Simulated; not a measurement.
Program: an electronic-structure code.

input.yaml

```yaml
accuracy: low
crystal:
  lattice:
    - [-4.1812, -4.1812, 0.0]
    - [4.1812, -4.1812, 0.0]
    - [0.0, 0.0, 5.3324]
  atoms:
    - { symbol: Si, position: [0.41979062, 0.65006373, -0.00257788] }
    - { symbol: Si, position: [-0.00359103, 0.47760555, 0.26124986] }
    - { symbol: O, position: [0.17061671, 0.52967835, 0.00213666] }
    - { symbol: O, position: [0.00356782, 0.17240469, 0.25182806] }
    - { symbol: O, position: [0.81569978, 0.45669138, -0.014776] }
    - { symbol: O, position: [0.01264536, 0.78176329, 0.26882418] }
    - { symbol: Si, position: [0.51269353, 0.51684016, 0.51034736] }
    - { symbol: Si, position: [0.00666247, 0.48088256, 0.75867289] }
    - { symbol: O, position: [0.20883119, 0.47598545, 0.50458996] }
    - { symbol: O, position: [0.00991538, 0.17495805, 0.75831823] }
    - { symbol: O, position: [0.81399226, 0.47369227, 0.50731784] }
    - { symbol: O, position: [0.01007125, 0.78300264, 0.75317282] }
    - { symbol: Si, position: [0.01728977, -0.01539545, 0.00987087] }
    - { symbol: Si, position: [0.50990365, 0.0072951, 0.25706759] }
    - { symbol: O, position: [0.68587299, -0.04251588, -0.01257631] }
    - { symbol: O, position: [0.49197387, 0.7208236, 0.28311433] }
    - { symbol: O, position: [0.29883925, -0.04319754, 0.00970703] }
    - { symbol: O, position: [0.51122869, 0.27749658, 0.21357055] }
    - { symbol: Si, position: [0.02715284, -0.02323904, 0.49114457] }
    - { symbol: Si, position: [0.51393305, 0.00367742, 0.73247308] }
    - { symbol: O, position: [0.71501584, 0.00064625, 0.4839395] }
    - { symbol: O, position: [0.47338912, 0.71023686, 0.70958492] }
    - { symbol: O, position: [0.31523652, 0.00208937, 0.49204936] }
    - { symbol: O, position: [0.50175711, 0.29014141, 0.76630587] }
    - { symbol: B, position: [0.57019788, 0.39374417, -0.01145612], spin: 1.0 }
magnetization:
  spin_polarized: true
basis:
  ecutwfc: 420.0
kpoints:
  mp_grid: { grid: [2, 2, 2] }
hamiltonian:
  xc: pbesol
  pseudopotentials: { kind: paw, paw: { folder: soft_1 } }
scf:
  occupations: { method: fermi_dirac, width: 0.02 }
  lower_state_search: "off"
  max_iter: 100
md:
  timestep: 1
  n_steps: 25
  ensemble: nvt
  temperature: 840.0
  initial_velocities: maxwell_boltzmann
  seed: 841330
```

Launched with:

```bash
$ dft run input.yaml --threads 2 --pin off --max-ram 5120MiB --backend cpu --events-out ev --progress --plain --runs-dir out
```

Q: What happens when this is run?

A: The input was rejected before any iteration.

```
Error: YAML parse error: error: line 49 column 13: unknown variant `nvt`, expected one of nve, nve_milne, nvt_langevin, nvt_nose_hoover, npt_langevin
  --> <input>:49:13
   |
47 |   timestep: 1
48 |   n_steps: 25
49 |   ensemble: nvt
   |             ^ unknown variant `nvt`, expected one of nve, nve_milne, nvt_langevin, nvt_nose_hoover, npt_langevin
50 |   temperature: 840.0
51 |   initial_velocities: maxwell_boltzmann
```

The PBEsol dynamics run behind this (25 atoms in its input) lasted 0.02 s of wall time on 2 threads of Intel Xeon 6975P-C (Granite Rapids). The host was shared, so the time is rough. The program was a development build.
